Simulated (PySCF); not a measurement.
# p-xylene (C₈H₁₀): geometry, NMR shifts, spin-spin couplings and electronic excitations

Aim: predict the NMR shifts, spin-spin couplings and electronic excitations of p-xylene (C₈H₁₀) (`Cc1ccc(C)cc1`).

The runs use PySCF 2.14.0, with density-fitted response routines of our own; the level of theory stands in each step. All values are computed, except where a source is named. Atoms count from 0, in the outputs and in this text.

## (1) Starting geometry

18 atoms, charge 0, multiplicity 1; geometry from: GFN2-xTB.

Bonds of the start (Å): C0–C1 1.50, C1–C2 1.39, C2–C3 1.38, C3–C4 1.39, C4–C5 1.50, C4–C6 1.39, C6–C7 1.38, C7–C1 1.39, C0–H8 1.09, C0–H9 1.09, C0–H10 1.09, C2–H11 1.08, C3–H12 1.08, C5–H13 1.09, C5–H14 1.09, C5–H15 1.09, C6–H16 1.08, C7–H17 1.08.

## (2) Geometry optimisation at PBE0-D3(BJ)/def2-SVP

Job settings and geometry (Å):

```
{"job": {"xc": "PBE0", "basis": "def2-SVP", "d3": "d3bj", "grid": 1, "kind": "geom"}, "charge": 0, "multiplicity": 1}
C     -2.887601     0.232432    -0.192339
C     -1.397460     0.109127    -0.086969
C     -0.672067     0.920852     0.774706
C      0.704073     0.815308     0.858484
C      1.397355    -0.104695     0.082889
C      2.886459    -0.236052     0.195496
C      0.671804    -0.914461    -0.781099
C     -0.704151    -0.809272    -0.864853
H     -3.346813    -0.741456    -0.348392
H     -3.152497     0.867648    -1.038381
H     -3.304157     0.677950     0.707854
H     -1.191101     1.644664     1.387758
H      1.248496     1.456563     1.537474
H      3.345793     0.727014     0.407729
H      3.140473    -0.915940     1.009791
H      3.311822    -0.636512    -0.721780
H      1.190107    -1.637954    -1.394925
H     -1.249294    -1.448898    -1.545099
```

**Question.** This job is followed by: GIAO PBE0/pcSseg-1 NMR shielding, non-relativistic, gas phase; B3LYP/pcJ-1 indirect spin-spin coupling, non-relativistic, gas phase; TDDFT B3LYP/def2-SVPD, vertical, gas phase, core orbitals frozen in the response; GIAO CAM-B3LYP/pcSseg-1 NMR shielding, non-relativistic, gas phase. What will the session give for the following? point group; rotational constants (main isotopes); ¹³C shifts against TMS (PBE0/pcSseg-1, means over atoms taken as alike); ¹H shifts against TMS (PBE0/pcSseg-1, means over atoms taken as alike); largest coupling of the table (B3LYP/pcJ-1); lowest singlet (B3LYP/def2-SVPD); brightest single state of those computed; lowest triplet; vertical ionisation energy (ΔSCF); range of the shift of C1.

**Answer**, as computed:

| quantity | value |
| --- | --- |
| point group | Ci |
| rotational constants (main isotopes) | 5.39, 1.43, 1.15 GHz |
| ¹³C shifts against TMS (PBE0/pcSseg-1, means over atoms taken as alike) | 139.7, 134.5, 22.8 ppm |
| ¹H shifts against TMS (PBE0/pcSseg-1, means over atoms taken as alike) | 7.20, 2.33 ppm |
| largest coupling of the table (B3LYP/pcJ-1) | ¹J(C,H) C2–H11, 162.6 Hz |
| lowest singlet (B3LYP/def2-SVPD) | 5.15 eV (241 nm), f = 0.006 |
| brightest single state of those computed | state 7, 6.74 eV, f = 0.784 |
| lowest triplet | 4.01 eV |
| vertical ionisation energy (ΔSCF) | 8.42 eV |
| range of the shift of C1 | 139.7 to 144.0 ppm |

What this shows: Over 2 steps the energy fell by 0.050 eV; of the close pairs, C3–H12 changed most, 1.081 to 1.094 Å. At PBE0/pcSseg-1: Shielding is most anisotropic at C1, C4 (span 235 ppm, paramagnetic term -217 ppm). Of the pairs tabulated at B3LYP/pcJ-1, C2–H11 (mean over like pairs) couples most strongly (162.6 Hz; Fermi contact 161.3 Hz). The lowest singlet, at 5.15 eV, is HOMO→LUMO 0.66, HOMO−1→LUMO+1 0.29 and is weak; of the 10 states computed, the strongest absorption comes from state 7 at 6.74 eV. The lowest triplet lies 1.14 eV below the lowest singlet (triplets in Tamm-Dancoff, singlets in full TDDFT). ΔSCF puts the ionisation energy at 8.42 eV, 1.96 eV above −ε(HOMO). The dipole moment, 0.00 D, compares with 0.00 D measured (one conformer here). The polarisability is 1 % below the measured 14.26 Å³. Across the 2 runs the shift of C1 (with its like atoms) moves most, between 139.7 (PBE0/pcSseg-1) and 144.0 ppm (CAM-B3LYP/pcSseg-1).

**Sources of the measured values.**

From Muller, Mokrushina, Arlt, J. Chem. Eng. Data 57 (2012) 1231, supporting information: dipole moment (phase not stated) 0 D.

NIST CCCBDB Release 22 (SRD 101), experimental polarizabilities reports, for the gas: polarisability 14.26 Å³.

Wall-clock times with 18 atoms in the input: PBE0/pcSseg-1 NMR shielding, 24 s; CAM-B3LYP/pcSseg-1 NMR shielding, 32 s; PBE0-D3(BJ)/def2-SVP geometry optimisation, 35 s; B3LYP/pcJ-1 indirect spin-spin coupling, 99 s; TDDFT B3LYP/def2-SVPD, 2.2 min. They ran on one thread (processor not recorded). This isn't a like-for-like benchmark.
